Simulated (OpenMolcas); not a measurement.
# Pt⁶⁺ among point charges: CASSCF and CASPT2 levels and susceptibility, part 2 of 2

Aim: the splitting of the states of Pt⁶⁺ in the field of 4 point charges, its lowest levels with spin-orbit coupling and its magnetic susceptibility.

OpenMolcas 26.06; ANO-RCC-VTZP, DKH2, active space 4 electrons in 5 orbitals (5d), orbitals: per spin and parity. Surroundings: 4 point charges of -1.3 e arranged as a tetrahedron (Td), 2.18 Å from the ion. Earlier steps stand in the parts before.

### 7 CASPT2: IPEA 0.25, imaginary shift 0.1 (closed shells correlated: 4f 5s 5p)

Input file a.inp:

```
>>> COPY JOB001 $Project.JobIph
&CASPT2
Multistate=5 1 2 3 4 5
NoMult
Frozen=23
IPEA=0.25
Imaginary=0.1
MaxIter=60
WThr=0.0 0.3 0.05
PrWF=0.5
NoMix
>>> COPY JOB002 $Project.JobIph
&CASPT2
Multistate=45 1 2 3 4 5 6 7 8 9 10 11 12 13 14 15 16 17 18 19 20 21 22
23 24 25 26 27 28 29 30 31 32 33 34 35 36 37 38 39 40 41 42 43 44 45
NoMult
Frozen=23
IPEA=0.25
Imaginary=0.1
MaxIter=60
WThr=0.0 0.3 0.05
PrWF=0.5
NoMix
>>> COPY JOB003 $Project.JobIph
&CASPT2
Multistate=50 1 2 3 4 5 6 7 8 9 10 11 12 13 14 15 16 17 18 19 20 21 22
23 24 25 26 27 28 29 30 31 32 33 34 35 36 37 38 39 40 41 42 43 44 45 46
47 48 49 50
NoMult
Frozen=23
IPEA=0.25
Imaginary=0.1
MaxIter=60
WThr=0.0 0.3 0.05
PrWF=0.5
NoMix
```

What it wrote:

```text
Orbital specifications:
      -----------------------

      Symmetry species                           1
                                                 a
      Frozen orbitals                           23
      Inactive orbitals                         11
      Active orbitals                            5
      Secondary orbitals                        45
      Deleted orbitals                           0
      Number of basis functions                 84
Type of calculation                        SS-CASPT2
      Fock operator                              state-specific
      IPEA shift                                 0.25
      Real shift                                 0.00
      Imaginary shift                            0.10
      The input orbitals will be transformed to quasi-canonical
Reference energy:      -18395.0916342490
      E2 (Non-variational):      -0.4464339051
      Shift correction:          -0.0000732317
      E2 (Variational):          -0.4465071368
      Total energy:          -18395.5381413858
      Residual norm:              0.0000000299
      Reference weight:           0.95005
      Contributions to the CASPT2 correlation energy
      Active & Virtual Only:         -0.0324108858
      One Inactive Excited:          -0.1687977338
      Two Inactive Excited:          -0.2452252854
Reference energy:      -18395.0916342490
      E2 (Non-variational):      -0.4463898517
      Shift correction:          -0.0000731900
      E2 (Variational):          -0.4464630417
      Total energy:          -18395.5380972907
      Residual norm:              0.0000000296
      Reference weight:           0.95006
      Contributions to the CASPT2 correlation energy
      Active & Virtual Only:         -0.0324119423
      One Inactive Excited:          -0.1687629577
      Two Inactive Excited:          -0.2452149516
::    CASPT2 Root  1     Total energy: -18395.53814139
::    CASPT2 Root  2     Total energy: -18395.53809729
::    CASPT2 Root  3     Total energy: -18395.53813407
::    CASPT2 Root  4     Total energy: -18395.53211182
::    CASPT2 Root  5     Total energy: -18395.53208083
Orbital specifications:
      -----------------------

      Symmetry species                           1
                                                 a
      Frozen orbitals                           23
      Inactive orbitals                         11
      Active orbitals                            5
      Secondary orbitals                        45
      Deleted orbitals                           0
      Number of basis functions                 84
Type of calculation                        SS-CASPT2
      Fock operator                              state-specific
      IPEA shift                                 0.25
      Real shift                                 0.00
      Imaginary shift                            0.10
      The input orbitals will be transformed to quasi-canonical
Reference energy:      -18394.9982940797
      E2 (Non-variational):      -0.4529983029
      Shift correction:          -0.0000796648
      E2 (Variational):          -0.4530779677
      Total energy:          -18395.4513720474
      Residual norm:              0.0000004474
      Reference weight:           0.94841
      Contributions to the CASPT2 correlation energy
      Active & Virtual Only:         -0.0366832511
      One Inactive Excited:          -0.1729237982
      Two Inactive Excited:          -0.2433912535
Reference energy:      -18394.9982940797
      E2 (Non-variational):      -0.4529795962
      Shift correction:          -0.0000795794
      E2 (Variational):          -0.4530591756
      Total energy:          -18395.4513532553
      Residual norm:              0.0000004489
      Reference weight:           0.94842
      Contributions to the CASPT2 correlation energy
      Active & Virtual Only:         -0.0366685868
      One Inactive Excited:          -0.1729442139
      Two Inactive Excited:          -0.2433667954
::    CASPT2 Root  1     Total energy: -18395.45137205
::    CASPT2 Root  2     Total energy: -18395.45135326
::    CASPT2 Root  3     Total energy: -18395.45142569
::    CASPT2 Root  4     Total energy: -18395.44982479
::    CASPT2 Root  5     Total energy: -18395.44981941
::    CASPT2 Root  6     Total energy: -18395.45014019
::    CASPT2 Root  7     Total energy: -18395.44809158
::    CASPT2 Root  8     Total energy: -18395.44805478
::    CASPT2 Root  9     Total energy: -18395.44803163
::    CASPT2 Root 10     Total energy: -18395.44672937
::    CASPT2 Root 11     Total energy: -18395.44674766
::    CASPT2 Root 12     Total energy: -18395.44405048
::    CASPT2 Root 13     Total energy: -18395.44411189
::    CASPT2 Root 14     Total energy: -18395.44409190
::    CASPT2 Root 15     Total energy: -18395.43921351
::    CASPT2 Root 16     Total energy: -18395.43918863
::    CASPT2 Root 17     Total energy: -18395.43931675
::    CASPT2 Root 18     Total energy: -18395.43792296
::    CASPT2 Root 19     Total energy: -18395.43838129
::    CASPT2 Root 20     Total energy: -18395.43801185
::    CASPT2 Root 21     Total energy: -18395.43714380
::    CASPT2 Root 22     Total energy: -18395.43339959
::    CASPT2 Root 23     Total energy: -18395.43340598
::    CASPT2 Root 24     Total energy: -18395.43340017
::    CASPT2 Root 25     Total energy: -18395.42993500
::    CASPT2 Root 26     Total energy: -18395.43015508
::    CASPT2 Root 27     Total energy: -18395.42742575
::    CASPT2 Root 28     Total energy: -18395.42748556
::    CASPT2 Root 29     Total energy: -18395.42739164
::    CASPT2 Root 30     Total energy: -18395.42777940
Orbital specifications:
      -----------------------

      Symmetry species                           1
                                                 a
      Frozen orbitals                           23
      Inactive orbitals                         11
      Active orbitals                            5
      Secondary orbitals                        45
      Deleted orbitals                           0
      Number of basis functions                 84
Type of calculation                        SS-CASPT2
      Fock operator                              state-specific
      IPEA shift                                 0.25
      Real shift                                 0.00
      Imaginary shift                            0.10
      The input orbitals will be transformed to quasi-canonical
Reference energy:      -18394.9542934429
      E2 (Non-variational):      -0.4528946710
      Shift correction:          -0.0000760685
      E2 (Variational):          -0.4529707396
      Total energy:          -18395.4072641825
      Residual norm:              0.0000002511
      Reference weight:           0.94894
      Contributions to the CASPT2 correlation energy
      Active & Virtual Only:         -0.0375160045
      One Inactive Excited:          -0.1726275595
      Two Inactive Excited:          -0.2427511071
Reference energy:      -18394.9519767790
      E2 (Non-variational):      -0.4549117186
      Shift correction:          -0.0000779905
      E2 (Variational):          -0.4549897091
      Total energy:          -18395.4069664881
      Residual norm:              0.0000002980
      Reference weight:           0.94831
      Contributions to the CASPT2 correlation energy
      Active & Virtual Only:         -0.0375336182
      One Inactive Excited:          -0.1751908734
      Two Inactive Excited:          -0.2421872270
::    CASPT2 Root  1     Total energy: -18395.40726418
::    CASPT2 Root  2     Total energy: -18395.40696649
::    CASPT2 Root  3     Total energy: -18395.40695307
::    CASPT2 Root  4     Total energy: -18395.40690860
::    CASPT2 Root  5     Total energy: -18395.40677821
::    CASPT2 Root  6     Total energy: -18395.40678770
::    CASPT2 Root  7     Total energy: -18395.40676644
::    CASPT2 Root  8     Total energy: -18395.40356057
::    CASPT2 Root  9     Total energy: -18395.40236748
::    CASPT2 Root 10     Total energy: -18395.40260966
::    CASPT2 Root 11     Total energy: -18395.40206602
::    CASPT2 Root 12     Total energy: -18395.40242205
::    CASPT2 Root 13     Total energy: -18395.40245574
::    CASPT2 Root 14     Total energy: -18395.40124718
::    CASPT2 Root 15     Total energy: -18395.39959533
::    CASPT2 Root 16     Total energy: -18395.39963463
::    CASPT2 Root 17     Total energy: -18395.39980045
::    CASPT2 Root 18     Total energy: -18395.39877638
::    CASPT2 Root 19     Total energy: -18395.39828032
::    CASPT2 Root 20     Total energy: -18395.39369511
::    CASPT2 Root 21     Total energy: -18395.39367481
::    CASPT2 Root 22     Total energy: -18395.39368793
::    CASPT2 Root 23     Total energy: -18395.38031774
::    CASPT2 Root 24     Total energy: -18395.37886247
::    CASPT2 Root 25     Total energy: -18395.37888419
::    CASPT2 Root 26     Total energy: -18395.37886520
::    CASPT2 Root 27     Total energy: -18395.37249635
::    CASPT2 Root 28     Total energy: -18395.37220519
::    CASPT2 Root 29     Total energy: -18395.35493498
::    CASPT2 Root 30     Total energy: -18395.35370746
```

This run took 2.1 min in all on 1 thread of Intel Xeon Platinum 8375C at 2.90GHz (Ice Lake), shared host.

SS-CASPT2: lowest energy less the reference's lowest, -0.4465 hartree; reference weights 0.939 to 0.950.

States without spin-orbit coupling:

```tsv
state	degeneracy	E (cm-1)	free-ion L (%)
5T2	3	0	D (100)
5E	2	1323	D (100)
3T1	3	19037	H (95)
3T2	3	19357	H (98)
3T1	3	19767	H (90)
3E	2	20057	H (99)
3T1	3	20639	P (69)
3T2	3	21703	F (88)
3T1	3	21952	F (65)
3A2	1	22163	F (100)
3T2	3	22984	G (90)
3E	2	23721	G (99)
3A1	1	24218	G (100)
3T1	3	24294	G (89)
3T2	3	28702	D (100)
1A1	1	28720	I (80)
1T1	3	28791	I (90)
1T2	3	28827	I (99)
3E	2	29322	D (100)
1A2	1	29533	I (100)
1E	2	29769	I (86)
1T2	3	29807	I (97)
1A1	1	30041	G (78)
1T1	3	30386	G (89)
```

With spin-orbit coupling:

| E (cm-1) | Degeneracy | Label | 2S+1 |
| --- | --- | --- | --- |
| 0 | 1 | A1 | 5 |
| 7700 | 3 | T1 | 5 |
| 13460 | 3 | T2 | 5 |
| 13890 | 2 | E | 5 |
| 17500 | 3 | T1 | 5 |
| 17880 | 3 | T2 | 5 |
| 18370 | 1 | A2 | 5 |
| 19740 | 3 | T2 | 5 |
| 19780 | 2 | E | 5 |
| 19820 | 3 | T1 | 5 |
| 19880 | 1 | A1 | 5 |
| 27300 | 1 | A1 | 3 |
| 29420 | 3 | T1 | 3 |
| 29450 | 2 | E | 3 |
| 29570 | 1 | A1 | 3 |
| 29600 | 3 | T2 | 3 |
| 33140 | 1 | A2 | 3 |
| 33710 | 3 | T2 | 3 |
| 34120 | 3 | T1 | 3 |
| 34590 | 3 | T2 | 3 |
| 34710 | 2 | E | 3 |
| 36250 | 3 | T1 | 3 |
| 36430 | 2 | E | 3 |
| 36480 | 3 | T2 | 3 |

Powder χT (cm³ K/mol): 0.00 at 2 K, 0.00 at 5 K, 0.00 at 10 K, 0.00 at 20 K, 0.00 at 50 K, 0.01 at 100 K, 0.01 at 150 K, 0.02 at 200 K, 0.02 at 250 K, 0.03 at 300 K.

### 8 The methods side by side

A. CASSCF
B. SS-CASPT2, IPEA 0.25, imaginary shift 0.1 (closed shells correlated: 4f 5s 5p)

```tsv
method	ground state	first state of that spin (cm-1)	first gap with spin-orbit (cm-1)	χT at 300 K
A	5T2	5E 1126	6953.8	0.03
B	5T2	5E 1323	7699.4	0.03
```

### 9 Results

This closing draws on all 2 parts.

| quantity | value |
| --- | --- |
| method | SS-CASPT2, IPEA 0.25, imaginary shift 0.1 (closed shells correlated: 4f 5s 5p) |
| spin-free ground state | 5T2, 3-fold in its orbital part |
| first state of the same spin within the active space | 5E at 1320 cm⁻¹ |
| lowest level | 1-fold A1 |
| next level | 7699.4 cm⁻¹ |
| χT at 300 K | 0.03 cm³ K/mol |
| effective moment at 300 K | 0.48 μB |

Cost by method:

```tsv
method	time of its own steps	time with the reference
A. CASSCF	49 s	49 s
B. SS-CASPT2, IPEA 0.25, imaginary shift 0.1, +4f 5s 5p	2.1 min	2.9 min
```

Times are of one thread on a shared host.

In words: The spin-free ground state (5T2) comes to 100 % from free-ion D terms and keeps the highest spin of the shell. χT at 300 K is 0.03, against 3.01 cm³ K/mol for the spin alone, so spin-orbit coupling lowers it. An active space of the d shell alone favours high spin; real ions in strong fields can be low spin. CASPT2 does not keep the components of a term degenerate, and the means are used. The field of point charges can differ much from that of real complexes. Point charges carry no covalency, so the field is a model and not that of real ligands.
